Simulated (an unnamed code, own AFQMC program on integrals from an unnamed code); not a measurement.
**GaB₂H (singlet): quantum Monte Carlo beside coupled cluster at scale of all distances = 1.281, cc-pVDZ**

Aim: compute GaB₂H (singlet) with auxiliary-field quantum Monte Carlo on the same integrals as coupled cluster, and set the energies side by side.

Program: unnamed code, Gaussian basis, and an in-house AFQMC program on its integrals; all values are calculated. Level of theory: cc-pVDZ, frozen cores. These are calculated values, not measurements.

The runs, in order: PBE (unrestricted); r2SCAN (unrestricted); PBE0 (unrestricted); B3LYP (unrestricted); wB97M-V (unrestricted); B2PLYP (unrestricted); CCSD(T) on RHF; CCSDT(Q) on RHF; Phaseless AFQMC, CISD trial on RHF; Phaseless AFQMC, single-determinant trial on RHF; UHF; CCSD(T) on UHF; CCSDT(Q) on UHF; Phaseless AFQMC, CISD trial on UHF; Phaseless AFQMC, single-determinant trial on UHF.

15 further runs of the same task are left out: 4 that didn't finish, 11 set aside as unsound or not needed. Runs told in other sessions of the task aren't counted.

### Step 1. The system

The geometry derives from a PBE0/def2-TZVP stationary point (not a proven minimum). All distances are scaled together. No spin-orbit coupling is included. The filled d shell of Ga may be among the frozen orbitals whatever the setting's name suggests.

4 atoms, charge 0, spin multiplicity 1.

Atoms are counted from 1 here; the program's logs count them from 0.

Bond lengths: Ga3–H4 1.984 Å.

### Step 2. PBE (unrestricted)

The input, in.yaml:

```yaml
crystal:
  periodic: [false, false, false]
  atoms:
    - {symbol: B, position_ang: [0.000000, -0.972569, 1.868655]}
    - {symbol: B, position_ang: [0.000000, 0.972569, 1.868655]}
    - {symbol: Ga, position_ang: [0.000000, 0.000000, -0.542958]}
    - {symbol: H, position_ang: [0.000000, 0.000000, -2.527345]}
basis:
  gaussian: {orbitals: cc-pVDZ}
magnetization: {spin_polarized: true, initial_magnetization: 0}
hamiltonian: {xc: {name: PBE}}
output: {orbitals: {seedname: orbitals}}
```

The run is started by

```sh
$ dft run in.yaml --threads 1 --pin off --events-out ev --progress --plain --max-ram 1382MiB
```

Standard output:

```text
Functional definition: PBE
  name "PBE"
  cite "Perdew, Burke & Ernzerhof, Phys. Rev. Lett. 77, 3865 (1996) doi:10.1103/PhysRevLett.77.3865"
  parent pbe
  parameter kappa = 0.804
  parameter beta = 0.06672455060314922
  exchange = pbe_x(kappa = kappa, mu = beta*pi^2/3)
  correlation = pbe_c(beta = beta)
744 factors; their error is unknown
mean field evaluation 1: about -53725.2251 eV, gradient 1.6e1 eV
mean field evaluation 2: about -53699.0451 eV, gradient 4.8e1 eV
mean field evaluation 4: about -53727.2572 eV, gradient 5.8e0 eV
mean field evaluation 8: about -53727.5887 eV, gradient 2.1e0 eV
mean field evaluation 16: about -53727.6051 eV, gradient 5.9e-4 eV
mean field evaluation 32: about -53725.1300 eV, gradient 1.7e1 eV
mean field evaluation 64: about -53726.6443 eV, gradient 4.6e-2 eV
mean field evaluation 96: about -53726.5704 eV, gradient 3.6e-4 eV
mean field evaluation 128: about -53726.7015 eV, gradient 6.5e-1 eV
mean field evaluation 160: about -53725.3754 eV, gradient 6.9e0 eV
mean field evaluation 192: about -53727.9820 eV, gradient 5.2e-1 eV
mean field -53727.99577814 eV, -1974.4674267032 hartree, gradient 3.7e-6 eV, S^2 0.932153; 16 other end points of the search recorded, 0 dependent functions left out
reference -53727.99581273 eV, -1974.4674279741 hartree; 21, 21 occupied and 39, 39 virtual orbitals, 744 factors
Total energy: -53727.99581273 eV, -1974.4674279741 hartree
```

Wall time 10 s (1 thread of AMD EPYC 9R45 (Zen 5), shared host).

From the report: ⟨S²⟩ of the determinant 0.932 (pure singlet: 0.00). The determinant of PBE (⟨S²⟩ 0.93) is far from a pure spin state, so its energy mixes those of several spin states; that is harmless only where they are near-degenerate.

### Step 3. r2SCAN (unrestricted)

Changes to in.yaml since step 2:

```diff
@@ -10,3 +10,2 @@
 magnetization: {spin_polarized: true, initial_magnetization: 0}
-hamiltonian: {xc: {name: PBE}}
-output: {orbitals: {seedname: orbitals}}
+hamiltonian: {xc: {name: r2SCAN}}
```

The command is unchanged.

Standard output, cut to the lines that bear on the results:

```text
Functional definition: r2SCAN
  name "r2SCAN"
  cite "Furness, Kaplan, Ning, Perdew & Sun, J. Phys. Chem. Lett. 11, 8208 (2020) doi:10.1021/acs.jpclett.0c02405"
  cite "Furness, Kaplan, Ning, Perdew & Sun, J. Phys. Chem. Lett. 11, 9248 (2020) doi:10.1021/acs.jpclett.0c03077"
  parent r2scan
[...]
744 factors; their error is unknown
[...]
mean field -53736.65654818 eV, -1974.7857041317 hartree, gradient 7.9e-6 eV, S^2 1.045774; 14 other end points of the search recorded, 0 dependent functions left out
reference -53736.65656115 eV, -1974.7857046083 hartree; 21, 21 occupied and 39, 39 virtual orbitals, 744 factors
Total energy: -53736.65656115 eV, -1974.7857046083 hartree
```

It took 35 s on 1 thread of AMD EPYC 9R45 (Zen 5), shared host.

From the report: ⟨S²⟩ of the determinant 1.046 (pure singlet: 0.00). The determinant of r2SCAN (⟨S²⟩ 1.05) is far from a pure spin state, so its energy mixes those of several spin states; that is harmless only where they are near-degenerate.

### Step 4. PBE0 (unrestricted)

Changes to in.yaml since step 3:

```diff
@@ -10,2 +10,3 @@
 magnetization: {spin_polarized: true, initial_magnetization: 0}
-hamiltonian: {xc: {name: r2SCAN}}
+hamiltonian: {xc: {name: PBE0}}
+output: {orbitals: {seedname: orbitals}}
```

Launched as before.

Standard output, cut to the lines that bear on the results:

```text
Functional definition: PBE0
  name "PBE0"
  cite "Adamo & Barone, J. Chem. Phys. 110, 6158 (1999) doi:10.1063/1.478522"
  cite "Perdew, Burke & Ernzerhof, Phys. Rev. Lett. 77, 3865 (1996) doi:10.1103/PhysRevLett.77.3865"
  parent pbe
[...]
633 factors; integrals over basis functions are off by at most 1.0e-3 eV
[...]
mean field -53728.99001222 eV, -1974.5039641315 hartree, gradient 1.2e-6 eV, S^2 1.034032; 8 other end points of the search recorded, 0 dependent functions left out
reference -53728.99003874 eV, -1974.5039651061 hartree; 21, 21 occupied and 39, 39 virtual orbitals, 633 factors
Total energy: -53728.99003874 eV, -1974.5039651061 hartree
```

Run time: 11 s. Hardware: 1 thread of AMD EPYC 9R45 (Zen 5), shared host.

From the report: ⟨S²⟩ of the determinant 1.034 (pure singlet: 0.00). The determinant of PBE0 (⟨S²⟩ 1.03) is far from a pure spin state, so its energy mixes those of several spin states; that is harmless only where they are near-degenerate.

### Step 5. B3LYP (unrestricted)

Changes to in.yaml since step 4:

```diff
@@ -10,3 +10,2 @@
 magnetization: {spin_polarized: true, initial_magnetization: 0}
-hamiltonian: {xc: {name: PBE0}}
-output: {orbitals: {seedname: orbitals}}
+hamiltonian: {xc: {name: B3LYP}}
```

Same command.

Standard output, cut to the lines that bear on the results:

```text
Functional definition: B3LYP
  name "B3LYP"
  cite "Stephens, Devlin, Chabalowski & Frisch, J. Phys. Chem. 98, 11623 (1994) doi:10.1021/j100096a001"
  cite "Becke, Phys. Rev. A 38, 3098 (1988) doi:10.1103/PhysRevA.38.3098"
  cite "Lee, Yang & Parr, Phys. Rev. B 37, 785 (1988) doi:10.1103/PhysRevB.37.785"
  cite "Vosko, Wilk & Nusair, Can. J. Phys. 58, 1200 (1980) doi:10.1139/p80-159"
[...]
633 factors; integrals over basis functions are off by at most 1.0e-3 eV
[...]
mean field -53739.51966109 eV, -1974.8909215904 hartree, gradient 3.3e-6 eV, S^2 1.024100; 8 other end points of the search recorded, 0 dependent functions left out
reference -53739.51988185 eV, -1974.8909297030 hartree; 21, 21 occupied and 39, 39 virtual orbitals, 633 factors
Total energy: -53739.51988185 eV, -1974.8909297030 hartree
```

Run time: 7 s. Hardware: 1 thread of AMD EPYC 9R45 (Zen 5), shared host.

From the report: ⟨S²⟩ of the determinant 1.024 (pure singlet: 0.00). The determinant of B3LYP (⟨S²⟩ 1.02) is far from a pure spin state, so its energy mixes those of several spin states; that is harmless only where they are near-degenerate.

### Step 6. wB97M-V (unrestricted)

Changes to in.yaml since step 5:

```diff
@@ -10,2 +10,3 @@
 magnetization: {spin_polarized: true, initial_magnetization: 0}
-hamiltonian: {xc: {name: B3LYP}}
+hamiltonian: {xc: {name: wB97M-V}}
+output: {orbitals: {seedname: orbitals}}
```

Launched as before.

Standard output, cut to the lines that bear on the results:

```text
Functional definition: wB97M-V
  name "wB97M-V"
  cite "Mardirossian & Head-Gordon, J. Chem. Phys. 144, 214110 (2016) doi:10.1063/1.4952647"
  cite "Becke, J. Chem. Phys. 107, 8554 (1997) doi:10.1063/1.475007"
  cite "Vydrov & Van Voorhis, J. Chem. Phys. 133, 244103 (2010) doi:10.1063/1.3521275"
  # Of w^i u^j: cxij and so on, Table III.
[...]
  gx(w, u) = 1 - cx + cx01*u + cx10*w
  gss(w, u) = css00 + css04*u^4 + css10*w + css20*w^2 + css43*w^4*u^3
  gos(w, u) = cos00 + cos10*w + (cos20 + cos21*u)*w^2 + (cos60 + cos61*u)*w^6
[...]
      + integral(e_c_pw_mod_opposite_spin*gos(b97_w_opposite, b97_u_opposite)) + vv10(b, c)
633 factors; integrals over basis functions are off by at most 1.0e-3 eV
194 factors; integrals over basis functions are off by at most 8.5e-6 eV
[...]
mean field -53734.00453701 eV, -1974.6882445188 hartree, gradient 2.2e-6 eV, S^2 1.014180; 10 other end points of the search recorded, 0 dependent functions left out
reference -53734.00457684 eV, -1974.6882459823 hartree; 21, 21 occupied and 39, 39 virtual orbitals, 633 factors
Total energy: -53734.00457684 eV, -1974.6882459823 hartree
```

Wall time 24 s (1 thread of AMD EPYC 9R45 (Zen 5), shared host); peak memory 0.28 GiB.

From the report: ⟨S²⟩ of the determinant 1.014 (pure singlet: 0.00). The determinant of wB97M-V (⟨S²⟩ 1.01) is far from a pure spin state, so its energy mixes those of several spin states; that is harmless only where they are near-degenerate.

### Step 7. B2PLYP (unrestricted)

Changes to in.yaml since step 6:

```diff
@@ -10,3 +10,3 @@
 magnetization: {spin_polarized: true, initial_magnetization: 0}
-hamiltonian: {xc: {name: wB97M-V}}
-output: {orbitals: {seedname: orbitals}}
+hamiltonian: {xc: {name: B2PLYP}}
+correlation: {electrons: outside_noble_gas}
```

The command is unchanged.

Standard output, cut to the lines that bear on the results:

```text
Functional definition: B2PLYP
  name "B2PLYP"
  cite "Grimme, J. Chem. Phys. 124, 034108 (2006) doi:10.1063/1.2148954"
  cite "Becke, Phys. Rev. A 38, 3098 (1988) doi:10.1103/PhysRevA.38.3098"
  cite "Lee, Yang & Parr, Phys. Rev. B 37, 785 (1988) doi:10.1103/PhysRevB.37.785"
[...]
633 factors; integrals over basis functions are off by at most 1.0e-3 eV
[...]
mean field -53722.99572697 eV, -1974.2836782118 hartree, gradient 2.3e-6 eV, S^2 1.113470; 14 other end points of the search recorded, 0 dependent functions left out
16 core orbitals not correlated: weight in the atoms' cores, before any rotation towards them, 0.999 or more for the frozen orbitals, at most 0.000 for the correlated occupied ones
reference -53722.99586665 eV, -1974.2836833448 hartree; 5, 5 occupied and 39, 39 virtual orbitals, 633 factors
second order -6.50576570 eV of doubles, -0.00000000 eV of singles
Total energy: -53724.75242339 eV, -1974.3482356144 hartree
```

Wall time 13 s (1 thread of AMD EPYC 9R45 (Zen 5), shared host).

From the report: ⟨S²⟩ of the determinant 1.113 (pure singlet: 0.00). The determinant of B2PLYP (⟨S²⟩ 1.11) is far from a pure spin state, so its energy mixes those of several spin states; that is harmless only where they are near-degenerate.

### Step 8. CCSD(T) on RHF

Changes to in.yaml since step 7:

```diff
@@ -9,4 +9,3 @@
   gaussian: {orbitals: cc-pVDZ}
-magnetization: {spin_polarized: true, initial_magnetization: 0}
-hamiltonian: {xc: {name: B2PLYP}}
-correlation: {electrons: outside_noble_gas}
+magnetization: {spin_polarized: false}
+correlation: {method: ccsd_t, electrons: outside_noble_gas, hamiltonian_folder: ham}
```

Same command.

Standard output, cut to the lines that bear on the results:

```text
Functional definition: HF
  name "HF"
  cite "Fock, Z. Phys. 61, 126 (1930) doi:10.1007/BF01340294"
  parent pbe
[...]
633 factors; integrals over basis functions are off by at most 1.0e-3 eV
[...]
mean field -53683.93678197 eV, -1972.8482884581 hartree, gradient 7.4e-6 eV, S^2 0.000000; 12 other end points of the search recorded, 0 dependent functions left out; unrestricted orbitals would lower it
[...]
determinant -53683.93678197 eV, -1972.8482884581 hartree, with singles and doubles -53690.35613544 eV, -1973.0841953468 hartree
determinant -53683.93332978 eV, -1972.8481615924 hartree, with singles and doubles -53690.27530184 eV, -1973.0812247669 hartree
determinant -53683.43881470 eV, -1972.8299884986 hartree, with singles and doubles -53690.82731156 eV, -1973.1015107501 hartree
determinant -53680.39777907 eV, -1972.7182325005 hartree, with singles and doubles -53687.73314052 eV, -1972.9878020616 hartree
determinant -53683.93678197 eV, -1972.8482884581 hartree, with singles and doubles -53690.29093605 eV, -1973.0817993135 hartree
determinant -53683.43881470 eV, -1972.8299884986 hartree, with singles and doubles -53690.82496864 eV, -1973.1014246491 hartree
[...]
unrestricted determinant -53685.15559036 eV, -1972.8930788403 hartree, S^2 1.2560
16 core orbitals not correlated: weight in the atoms' cores, before any rotation towards them, 0.999 or more for the frozen orbitals, at most 0.000 for the correlated occupied ones
reference -53683.43881470 eV, -1972.8299884986 hartree; 5, 5 occupied and 39, 39 virtual orbitals, 633 factors
second order -6.50445603 eV of doubles, -0.00000000 eV of singles
cycle   1  -7.38615576 eV  change   -1.8e-6 eV  update   3.0e-6
perturbative correction -0.71233122 eV, -0.0261776894 hartree
Total energy: -53691.53730168 eV, -1973.1276024058 hartree
```

Wall time 5.5 s (1 thread of AMD EPYC 9R45 (Zen 5), shared host).

From the report: correlation -8.0985 eV; T1 0.037; largest double amplitude 0.17.

This run also writes the integrals to the folder ham.

### Step 9. CCSDT(Q) on RHF

Changes to in.yaml since step 8:

```diff
@@ -10,2 +10,2 @@
 magnetization: {spin_polarized: false}
-correlation: {method: ccsd_t, electrons: outside_noble_gas, hamiltonian_folder: ham}
+correlation: {method: ccsdt_q, electrons: outside_noble_gas}
```

The command is unchanged.

Standard output, cut to the lines that bear on the results:

```text
Functional definition: HF
  name "HF"
  cite "Fock, Z. Phys. 61, 126 (1930) doi:10.1007/BF01340294"
  parent pbe
[...]
1173 factors; integrals over basis functions are off by at most 1.8e-7 eV
[...]
mean field -53683.93682502 eV, -1972.8482900402 hartree, gradient 2.5e-6 eV, S^2 0.000000; 12 other end points of the search recorded, 0 dependent functions left out; unrestricted orbitals would lower it
[...]
determinant -53683.93682502 eV, -1972.8482900402 hartree, with singles and doubles -53690.35618378 eV, -1973.0841971233 hartree
determinant -53683.93337273 eV, -1972.8481631709 hartree, with singles and doubles -53690.27535258 eV, -1973.0812266316 hartree
determinant -53683.43886085 eV, -1972.8299901943 hartree, with singles and doubles -53690.82736088 eV, -1973.1015125623 hartree
determinant -53680.39782214 eV, -1972.7182340831 hartree, with singles and doubles -53687.73318505 eV, -1972.9878036979 hartree
determinant -53683.93682502 eV, -1972.8482900402 hartree, with singles and doubles -53690.29098611 eV, -1973.0818011532 hartree
determinant -53683.43886085 eV, -1972.8299901943 hartree, with singles and doubles -53690.82501685 eV, -1973.1014264208 hartree
[...]
unrestricted determinant -53685.15563867 eV, -1972.8930806155 hartree, S^2 1.2559
16 core orbitals not correlated: weight in the atoms' cores, before any rotation towards them, 0.999 or more for the frozen orbitals, at most 0.000 for the correlated occupied ones
reference -53683.43886085 eV, -1972.8299901943 hartree; 5, 5 occupied and 39, 39 virtual orbitals, 1173 factors
second order -6.50449182 eV of doubles, -0.00000000 eV of singles
cycle   1  -6.68384724 eV  change   -1.8e-1 eV  update   1.9e-1
[...]
cycle  26  -8.14386752 eV  change    8.1e-7 eV  update   7.8e-7
perturbative correction -0.10157462 eV, -0.0037327983 hartree
Total energy: -53691.68430298 eV, -1973.1330046039 hartree
```

Run time: 12 s. Hardware: 1 thread of AMD EPYC 9R45 (Zen 5), shared host; peak memory 0.31 GiB.

From the report: correlation -8.2454 eV; T1 0.041; largest double amplitude 0.20.

### Step 10. Phaseless AFQMC, CISD trial on RHF

It reads the integrals that the CCSD(T) run on this determinant wrote.

The run is started by

```sh
$ afqmc ham --method phaseless --trial cisd --walkers 60 --populations 1 --least-time 40 --time-step 0.005 --steps-per-block 50 --equilibration-blocks 40 --max-blocks 300 --target-error 0.00076 --factor-cut 1e-05 --seed 4897 --release-times 0.24,0.51,0.99,1.62,2.4 --release-step 0.03 --release-every 4 --taylor-order 6
```

Standard output:

```text
orbitals 44  electrons 5 5  factors 346 of 633
reference energy -1972.82998850 Eh
CCSD correlation -0.27143564 Eh in 16 cycles, weight of the determinant in the CISD state 0.7526
energy of the start -1973.101424 Eh
 block  time / (1/Eh)  mean weight  energy / Eh
     1     0.250  1.0003  -1973.095401
     2     0.500  1.0014  -1973.098248
     3     0.750  1.0003  -1973.098398
     4     1.000  0.9995  -1973.101942
     5     1.250  1.0001  -1973.106157
     6     1.500  1.0005  -1973.105042
     7     1.750  0.9994  -1973.113122
     8     2.000  0.9984  -1973.120033
     9     2.250  0.9990  -1973.129000
    10     2.500  0.9987  -1973.132413
    17     4.250  0.9986  -1973.122484
    25     6.250  0.9995  -1973.111052
    33     8.250  1.0001  -1973.112776
    41    10.250  0.9999  -1973.132859
    49    12.250  0.9999  -1973.119553
    57    14.250  0.9984  -1973.146015
    65    16.250  0.9987  -1973.121928
    73    18.250  1.0012  -1973.141332
    81    20.250  0.9998  -1973.130345
    89    22.250  0.9997  -1973.112097
    97    24.250  0.9981  -1973.113504
   105    26.250  1.0003  -1973.146857
   113    28.250  0.9981  -1973.127487
   121    30.250  1.0008  -1973.112750
   129    32.250  1.0001  -1973.119049
   137    34.250  0.9984  -1973.110349
   145    36.250  1.0016  -1973.122824
   153    38.250  0.9988  -1973.126421
   161    40.250  0.9999  -1973.129447
   169    42.250  1.0001  -1973.124163
   177    44.250  1.0034  -1973.120964
   185    46.250  1.0015  -1973.114208
   193    48.250  1.0005  -1973.116506
   201    50.250  1.0012  -1973.114082
   209    52.250  0.9997  -1973.145579
   217    54.250  0.9982  -1973.114823
   225    56.250  1.0008  -1973.119686
   233    58.250  1.0003  -1973.100052
   241    60.250  1.0030  -1973.111418
   249    62.250  0.9994  -1973.114418
   257    64.250  0.9975  -1973.111875
   265    66.250  0.9982  -1973.115905
   273    68.250  0.9981  -1973.133456
   281    70.250  1.0007  -1973.126085
   289    72.250  1.0019  -1973.131392
   297    74.250  1.0001  -1973.139226
   305    76.250  1.0008  -1973.132491
   313    78.250  1.0010  -1973.178298
   321    80.250  0.9995  -1973.133379
   329    82.250  1.0001  -1973.132320
   337    84.250  1.0008  -1973.122878
blocks merged  error / Eh  count
     1  0.000769  300
     2  0.000982  150
     4  0.001229  75
     8  0.001554  37
    16  0.001979  18
    32  0.002090  9
released: time / (1/Eh)  energy / Eh  error  mean overlap
  0.24  -1973.127866  0.002495  0.9980
  0.51  -1973.128898  0.002104  0.9988
  0.99  -1973.129416  0.001698  1.0033
  1.62  -1973.130295  0.001669  1.0088
  2.40  -1973.130917  0.002679  1.0028
energy -1973.126052 +/- 0.001979 Eh
```

Energy -53691.4951 ± 0.0538 eV. The run doesn't count as converged. Caveats: constraint bias not in the error; error not settled; error above the target.

### Step 11. Phaseless AFQMC, single-determinant trial on RHF

It reads the integrals that the CCSD(T) run on this determinant wrote.

The run is started by

```sh
$ afqmc ham --method phaseless --trial hf --walkers 120 --populations 1 --least-time 40 --time-step 0.005 --steps-per-block 20 --equilibration-blocks 160 --max-blocks 600 --target-error 0.00228 --factor-cut 1e-05 --seed 8597 --taylor-order 6
```

Standard output:

```text
orbitals 44  electrons 5 5  factors 346 of 633
reference energy -1972.82998850 Eh
CCSD correlation -0.27143564 Eh in 16 cycles, weight of the determinant in the CISD state 0.7526
energy of the start -1972.829989 Eh
 block  time / (1/Eh)  mean weight  energy / Eh
     1     0.100  1.0007  -1972.859836
     2     0.200  1.0011  -1972.888798
     3     0.300  1.0022  -1972.913578
     4     0.400  1.0005  -1972.929316
     5     0.500  1.0014  -1972.948971
     6     0.600  1.0003  -1972.966245
     7     0.700  1.0022  -1972.979295
     8     0.800  1.0019  -1972.995657
     9     0.900  1.0015  -1973.004443
    10     1.000  1.0000  -1973.015714
    20     2.000  0.9990  -1973.052488
    39     3.900  1.0006  -1973.125991
    58     5.800  1.0008  -1973.104169
    77     7.700  1.0012  -1973.107472
    96     9.600  1.0000  -1973.124100
   115    11.500  1.0008  -1973.083986
   134    13.400  0.9996  -1973.082122
   153    15.300  1.0000  -1973.081581
   172    17.200  0.9981  -1973.088180
   191    19.100  1.0024  -1973.098602
   210    21.000  1.0014  -1973.104993
   229    22.900  1.0002  -1973.103185
   248    24.800  0.9984  -1973.116665
   267    26.700  1.0008  -1973.140955
   286    28.600  0.9993  -1973.208703
   305    30.500  0.9982  -1973.109137
   324    32.400  1.0009  -1973.099056
   343    34.300  0.9989  -1973.085558
   362    36.200  0.9992  -1973.127405
   381    38.100  1.0001  -1973.156654
   400    40.000  0.9985  -1973.148125
   419    41.900  0.9995  -1973.089662
   438    43.800  0.9994  -1973.108518
   457    45.700  1.0011  -1973.110638
   476    47.600  0.9989  -1973.159351
   495    49.500  1.0001  -1973.083184
   514    51.400  1.0014  -1973.087152
   533    53.300  1.0003  -1973.120134
   552    55.200  1.0002  -1973.115334
   571    57.100  0.9989  -1973.114024
   590    59.000  1.0001  -1973.169282
   609    60.900  0.9998  -1973.263454
   628    62.800  0.9997  -1973.082780
   647    64.700  0.9999  -1973.095290
   666    66.600  1.0010  -1973.093812
   685    68.500  0.9993  -1973.104530
   704    70.400  0.9997  -1973.099839
   723    72.300  1.0026  -1973.161483
   742    74.200  1.0003  -1973.079305
blocks merged  error / Eh  count
     1  0.001144  600
     2  0.001524  300
     4  0.002033  150
     8  0.002653  75
    16  0.003438  37
    32  0.003371  18
    64  0.003409  9
energy -1973.115779 +/- 0.003438 Eh
```

Energy -53691.2156 ± 0.0936 eV. Caveats: constraint bias not in the error; error above the target.

(Part 1 of 2 ends here.)
